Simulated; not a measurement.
Here is a calculation.

input.yaml

```yaml
crystal:
  lattice:
    - [2.2219760738, 1.2828584843, 7.2598916063]
    - [-2.2219760738, 1.2828584843, 7.2598916063]
    - [0.0, -2.5657169687, 7.2598916063]
  atoms:
    - { symbol: Pb, position: [0.254769, 0.281098, 0.240075] }
    - { symbol: Pb, position: [0.746124, 0.750615, 0.726042] }
    - { symbol: Te, position: [0.507773, 0.509921, 0.484378] }
    - { symbol: S, position: [0.002364, 0.001259, -0.00713] }
kpoints:
  mp_grid: { grid: [7, 7, 7] }
scf:
  occupations: { method: fermi_dirac, width: 0.05 }
hamiltonian:
  xc: pbe
  pseudopotentials: { kind: all_electron, lapw: { basis_error: 0.001 } }
output:
  forces: true
  stress: true
  eigenvalues: true
  populations: true
```

Potentials or basis: all-electron LAPW, scalar-relativistic.

Launch:

```bash
$ dft run input.yaml --threads 2 --pin off --max-ram 6144MiB --backend cpu --events-out ev --progress --plain --runs-dir out
```

(1) Estimate the band gap on the k mesh.

(2) What does it give for the pressure?

Results:

(1) 0.76 eV, direct.

(2) 0.0 GPa.

Caveat: spin-orbit coupling is left out, which as a rule narrows the gap of such compounds by several tenths of an eV; an odd mesh through Γ misses points on the zone boundary, where band edges often lie.

Run time: the PBE single point behind this (4 atoms in its input) took 2.2 min on 2 threads of Intel Xeon Platinum 8488C (Sapphire Rapids), with a peak memory of 1.4 GiB. The host was shared, and the program was a development build.
